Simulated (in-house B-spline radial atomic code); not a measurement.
# Yb³⁶⁺: excited configurations

How much energy does it take to promote electrons of Yb³⁶⁺ to other shells? Each configuration is solved by itself and compared with the reference.

The numbers are computed with in-house B-spline radial atomic code version 1 (Dirac-Hartree-Fock, average of configuration, Fermi nucleus, basis-set limit), except any that are marked as measured or tabulated.

## 1. What is computed

| Item | Value |
| --- | --- |
| element | ytterbium (Z = 70) |
| charge | +36 |
| electrons | 34 |
| configuration | [Ar] 3d10 4s2 4p4 |
| Hamiltonian | Dirac-Coulomb |
| nucleus | Fermi, rms radius 5.311 fm |

Outer shells as boxes (Hund's rule):

[Ar] 3d10 4s2 4p4
```
[Ar] core
3d [↑↓][↑↓][↑↓][↑↓][↑↓]
4s [↑↓]
4p [↑↓][↑ ][↑ ]
```

The boxes draw the filling by Hund's rule, which heavy ions in jj coupling don't follow; these runs average over all states of the configuration.

Settings, as recorded:

```ini
Z = 70
electrons = 34.0
configuration = [Ar] 3d10 4s2 4p4
hamiltonian = dirac
method = hf
spin_polarised = False
nucleus = fermi
rms_radius = 5.3108
mass_number = 174
atomic_mass = 173.938867545
speed_of_light = 137.035999084
```

This reference run was done before. Its total energy is -13311.713260 hartree, and its levels are (the highest eight at most):

```
orbital  occupation  energy (eV)  <r> (bohr)
  3s1/2           2     -3919.41      0.2128
  3p1/2           2     -3697.08      0.2029
  3p3/2           4     -3463.18      0.2159
  3d3/2           4     -3096.06      0.1895
  3d5/2           6     -3045.24      0.1936
  4s1/2           2     -1784.87      0.4356
  4p1/2     1.33333     -1690.17      0.4337
  4p3/2     2.66667     -1618.82      0.4528
```

## 2. [Ar] 3d10 4s2 4p3 5d1

Settings: those of step 1 with these lines changed.

```diff
@@ -2,3 +2,3 @@
 electrons = 34.0
-configuration = [Ar] 3d10 4s2 4p4
+configuration = [Ar] 3d10 4s2 4p3 5d1
 hamiltonian = dirac
```

Results of the run (chosen fields of its result record, rounded):

```text
{
  "status": "converged",
  "iterations": 8,
  "energy [hartree]": {"total": -13283.6499477, "kinetic": 14831.5211374, "nuclear": -30885.2107396, "coulomb": 2997.91120246, "exact_exchange": -227.871547958},
  "breit [hartree]": {"gaunt": 15.4069, "retardation": -1.599868, "frequency_dependence": -0.2485165},
  "qed [hartree]": {"self_energy": 11.35255, "uehling": -2.006097, "wichmann_kroll": 0.07314401},
  "recoil [hartree]": 0.0273534,
  "total_with_corrections [hartree]": -13260.6444885,
  "orbitals [hartree, bohr; first row names the columns]": [
    ["name", "occ", "eps", "<r>"],
    ["1s1/2", 2.0, -2325.716, 0.019659],
    ["2s1/2", 2.0, -446.40667, 0.08258],
    ["2p1/2", 2.0, -427.68497, 0.068716],
    ["2p3/2", 4.0, -389.03837, 0.076144],
    ["3s1/2", 2.0, -144.87512, 0.21265],
    ["3p1/2", 2.0, -136.70069, 0.2028],
    ["3p3/2", 4.0, -128.09426, 0.21572],
    ["3d3/2", 4.0, -114.65026, 0.18934],
    ["3d5/2", 6.0, -112.77917, 0.19337],
    ["4s1/2", 2.0, -66.009178, 0.43424],
    ["4p1/2", 1.0, -62.672083, 0.43196],
    ["4p3/2", 2.0, -60.030912, 0.45094],
    ["5d3/2", 0.4, -32.432505, 0.78169],
    ["5d5/2", 0.6, -32.185914, 0.78829]
  ],
  "sum_r [bohr^k]": {"-1": 441.2383, "1": 7.245839, "2": 2.692402},
  "energy_minus_base [hartree]": 28.0633121,
  "energy_minus_base_with_corrections [hartree]": 28.0159712
}
```

It took 0.47 s on 1 thread, shared host.

energy_minus_base is the energy less that of the reference run.

Radial density 4πr²n(r) and radial functions P(r) = rR(r):

```
r (bohr)      4πr²n    4p3/2    5d5/2
 0.00166      13.38   0.0071   0.0000
 0.00245      23.40   0.0146   0.0001
 0.00362      38.87   0.0298   0.0003
 0.00534      59.66   0.0594   0.0010
 0.00789      82.00   0.1153   0.0030
  0.0117      96.57   0.2150   0.0089
  0.0172      94.70   0.3698   0.0245
  0.0255      85.98   0.5771   0.0650
  0.0376      98.58   0.7473   0.1560
  0.0556      124.0   0.6772   0.3307
  0.0822      108.3   0.1231   0.5717
   0.121      92.51  -0.7597   0.6955
   0.179      107.2  -1.0363   0.3338
   0.265      55.42   0.1954  -0.5617
   0.392      22.93   1.6716  -0.8425
   0.579      8.711   1.3440   0.5123
   0.855      2.266   0.3128   1.3744
    1.26     0.2535   0.0159   0.5091
    1.87  0.0008689   0.0001   0.0302
    2.76  2.632e-08   0.0000   0.0002
```

Clear maxima of the radial density (full grid of the record): 0.014, 0.056, 0.18 bohr.

## 3. [Ne] 3s2 3p5 3d10 4s2 4p4 8d1

Settings: those of step 2 with these lines changed.

```diff
@@ -2,3 +2,3 @@
 electrons = 34.0
-configuration = [Ar] 3d10 4s2 4p3 5d1
+configuration = [Ne] 3s2 3p5 3d10 4s2 4p4 8d1
 hamiltonian = dirac
```

Main fields:

```text
{
  "status": "converged",
  "iterations": 8,
  "energy [hartree]": {"total": -13193.5796347, "kinetic": 14735.2784072, "nuclear": -30619.3238289, "coulomb": 2911.89303459, "exact_exchange": -221.427247594},
  "breit [hartree]": {"gaunt": 15.2413, "retardation": -1.577362, "frequency_dependence": -0.2445005},
  "qed [hartree]": {"self_energy": 11.34856, "uehling": -2.006673, "wichmann_kroll": 0.07315962},
  "recoil [hartree]": 0.02729222,
  "total_with_corrections [hartree]": -13170.7178525,
  "orbitals [hartree, bohr; first row names the columns]": [
    ["name", "occ", "eps", "<r>"],
    ["1s1/2", 2.0, -2329.4149, 0.019658],
    ["2s1/2", 2.0, -449.56731, 0.08253],
    ["2p1/2", 2.0, -430.91192, 0.068728],
    ["2p3/2", 4.0, -392.21477, 0.07616],
    ["3s1/2", 2.0, -146.88235, 0.21193],
    ["3p1/2", 1.6667, -139.07039, 0.20139],
    ["3p3/2", 3.3333, -130.39699, 0.2141],
    ["3d3/2", 4.0, -117.02233, 0.18822],
    ["3d5/2", 6.0, -115.13432, 0.19218],
    ["4s1/2", 2.0, -67.440021, 0.43115],
    ["4p1/2", 1.3333, -63.96531, 0.42918],
    ["4p3/2", 2.6667, -61.267114, 0.44802],
    ["8d3/2", 0.4, -11.852324, 2.2644],
    ["8d5/2", 0.6, -11.798187, 2.2751]
  ],
  "sum_r [bohr^k]": {"-1": 437.4399, "1": 8.925696, "2": 7.914202},
  "energy_minus_base [hartree]": 118.133625,
  "energy_minus_base_with_corrections [hartree]": 117.942607
}
```

Run time: 0.57 s. Hardware: 1 thread, shared host.

## 4. Configuration [Ar] 3d10 4s1 4p4 5d1

Settings: those of step 3 with these lines changed.

```diff
@@ -2,3 +2,3 @@
 electrons = 34.0
-configuration = [Ne] 3s2 3p5 3d10 4s2 4p4 8d1
+configuration = [Ar] 3d10 4s1 4p4 5d1
 hamiltonian = dirac
```

Main fields:

```text
{
  "status": "converged",
  "iterations": 8,
  "energy [hartree]": {"total": -13278.4298977, "kinetic": 14821.2746626, "nuclear": -30869.085456, "coulomb": 2996.0799559, "exact_exchange": -226.699060236},
  "breit [hartree]": {"gaunt": 15.42199, "retardation": -1.604981, "frequency_dependence": -0.2510869},
  "qed [hartree]": {"self_energy": 11.31027, "uehling": -1.998448, "wichmann_kroll": 0.07287481},
  "recoil [hartree]": 0.02726281,
  "total_with_corrections [hartree]": -13255.4520181,
  "orbitals [hartree, bohr; first row names the columns]": [
    ["name", "occ", "eps", "<r>"],
    ["1s1/2", 2.0, -2325.7093, 0.019659],
    ["2s1/2", 2.0, -446.39077, 0.082595],
    ["2p1/2", 2.0, -427.70857, 0.068716],
    ["2p3/2", 4.0, -389.06387, 0.076144],
    ["3s1/2", 2.0, -144.85302, 0.21291],
    ["3p1/2", 2.0, -136.75016, 0.20278],
    ["3p3/2", 4.0, -128.14262, 0.21569],
    ["3d3/2", 4.0, -114.69125, 0.18934],
    ["3d5/2", 6.0, -112.81992, 0.19337],
    ["4s1/2", 1.0, -66.264282, 0.43377],
    ["4p1/2", 1.3333, -62.554748, 0.43203],
    ["4p3/2", 2.6667, -59.906711, 0.45117],
    ["5d3/2", 0.4, -32.441394, 0.78149],
    ["5d5/2", 0.6, -32.193968, 0.78807]
  ],
  "sum_r [bohr^k]": {"-1": 441.0078, "1": 7.256609, "2": 2.704311},
  "energy_minus_base [hartree]": 33.2833621,
  "energy_minus_base_with_corrections [hartree]": 33.2084416
}
```

Wall time 0.47 s (1 thread, shared host).

## 5. Configuration [Ar] 3d10 4s2 4p3 5f1

Settings: those of step 4 with these lines changed.

```diff
@@ -2,3 +2,3 @@
 electrons = 34.0
-configuration = [Ar] 3d10 4s1 4p4 5d1
+configuration = [Ar] 3d10 4s2 4p3 5f1
 hamiltonian = dirac
```

Main fields:

```text
{
  "status": "converged",
  "iterations": 8,
  "energy [hartree]": {"total": -13280.9249127, "kinetic": 14828.5153789, "nuclear": -30879.5182352, "coulomb": 2997.9619961, "exact_exchange": -227.884052437},
  "breit [hartree]": {"gaunt": 15.39666, "retardation": -1.598244, "frequency_dependence": -0.2485065},
  "qed [hartree]": {"self_energy": 11.35254, "uehling": -2.006137, "wichmann_kroll": 0.07314544},
  "recoil [hartree]": 0.02736133,
  "total_with_corrections [hartree]": -13257.9281003,
  "orbitals [hartree, bohr; first row names the columns]": [
    ["name", "occ", "eps", "<r>"],
    ["1s1/2", 2.0, -2325.7991, 0.019659],
    ["2s1/2", 2.0, -446.44794, 0.082574],
    ["2p1/2", 2.0, -427.73716, 0.068709],
    ["2p3/2", 4.0, -389.08405, 0.076136],
    ["3s1/2", 2.0, -144.84401, 0.21263],
    ["3p1/2", 2.0, -136.67412, 0.20277],
    ["3p3/2", 4.0, -128.06548, 0.2157],
    ["3d3/2", 4.0, -114.62889, 0.18933],
    ["3d5/2", 6.0, -112.75634, 0.19336],
    ["4s1/2", 2.0, -65.984254, 0.43433],
    ["4p1/2", 1.0, -62.646629, 0.43208],
    ["4p3/2", 2.0, -60.007894, 0.45105],
    ["5f5/2", 0.42857, -29.597643, 0.77244],
    ["5f7/2", 0.57143, -29.531037, 0.77485]
  ],
  "sum_r [bohr^k]": {"-1": 441.157, "1": 7.234131, "2": 2.677019},
  "energy_minus_base [hartree]": 30.7883471,
  "energy_minus_base_with_corrections [hartree]": 30.7323594
}
```

It took 0.54 s on 1 thread, shared host.

## 6. Configuration [Ar] 3d10 4s2 4p3 5g1

Settings: those of step 5 with these lines changed.

```diff
@@ -2,3 +2,3 @@
 electrons = 34.0
-configuration = [Ar] 3d10 4s2 4p3 5f1
+configuration = [Ar] 3d10 4s2 4p3 5g1
 hamiltonian = dirac
```

Main fields:

```text
{
  "status": "converged",
  "iterations": 8,
  "energy [hartree]": {"total": -13279.2664913, "kinetic": 14826.9112433, "nuclear": -30875.3838322, "coulomb": 2996.88809728, "exact_exchange": -227.681999617},
  "breit [hartree]": {"gaunt": 15.39227, "retardation": -1.596943, "frequency_dependence": -0.2485534},
  "qed [hartree]": {"self_energy": 11.35299, "uehling": -2.006195, "wichmann_kroll": 0.07314758},
  "recoil [hartree]": 0.02739906,
  "total_with_corrections [hartree]": -13256.272367,
  "orbitals [hartree, bohr; first row names the columns]": [
    ["name", "occ", "eps", "<r>"],
    ["1s1/2", 2.0, -2325.8619, 0.019659],
    ["2s1/2", 2.0, -446.51999, 0.082574],
    ["2p1/2", 2.0, -427.80771, 0.06871],
    ["2p3/2", 4.0, -389.15535, 0.076136],
    ["3s1/2", 2.0, -144.87001, 0.21255],
    ["3p1/2", 2.0, -136.70398, 0.20269],
    ["3p3/2", 4.0, -128.08723, 0.2156],
    ["3d3/2", 4.0, -114.66364, 0.18922],
    ["3d5/2", 6.0, -112.78924, 0.19325],
    ["4s1/2", 2.0, -65.91216, 0.43419],
    ["4p1/2", 1.0, -62.576965, 0.43192],
    ["4p3/2", 2.0, -59.935921, 0.45091],
    ["5g7/2", 0.44444, -27.91207, 0.71491],
    ["5g9/2", 0.55556, -27.889862, 0.71597]
  ],
  "sum_r [bohr^k]": {"-1": 441.0979, "1": 7.173334, "2": 2.554436},
  "energy_minus_base [hartree]": 32.4467685,
  "energy_minus_base_with_corrections [hartree]": 32.3880927
}
```

Run time: 0.57 s. Hardware: 1 thread, shared host.

## 7. All configurations in order

| net move | configuration | energy above the reference (eV) | with Breit, QED, recoil (eV) | largest <r> (bohr) |
| --- | --- | --- | --- | --- |
| 4p → 5d | [Ar] 3d10 4s2 4p3 5d1 | 763.64 | 762.35 | 0.788 |
| 4p → 5f | [Ar] 3d10 4s2 4p3 5f1 | 837.79 | 836.27 | 0.775 |
| 4p → 5g | [Ar] 3d10 4s2 4p3 5g1 | 882.92 | 881.32 | 0.716 |
| 4s → 5d | [Ar] 3d10 4s1 4p4 5d1 | 905.69 | 903.65 | 0.788 |
| 3p → 8d | [Ne] 3s2 3p5 3d10 4s2 4p4 8d1 | 3214.58 | 3209.38 | 2.28 |

Quantum defects of the promoted electron, δ = n − ζ/√(−2ε) with ζ = 37 and ε its orbital energy in hartree:

| promotion | δ |
| --- | --- |
| 4p → 5d | 0.395 |
| 4p → 5f | 0.188 |
| 4p → 5g | 0.047 |
| 4s → 5d | 0.396 |
| 3p → 8d | 0.390 |

What this shows: At the bottom stands 4p → 5d (763.64 eV), at the top 3p → 8d (3214.58 eV). 1 of them lies more than 2 % above the ionisation threshold that Koopmans' theorem gives (1618.82 eV), where such states can decay by emitting an electron. Two partly filled shells share a symmetry and can mix in the average, which may lower the energy, for: 3p → 8d. These are averages over configurations, without correlation, not spectroscopic levels.
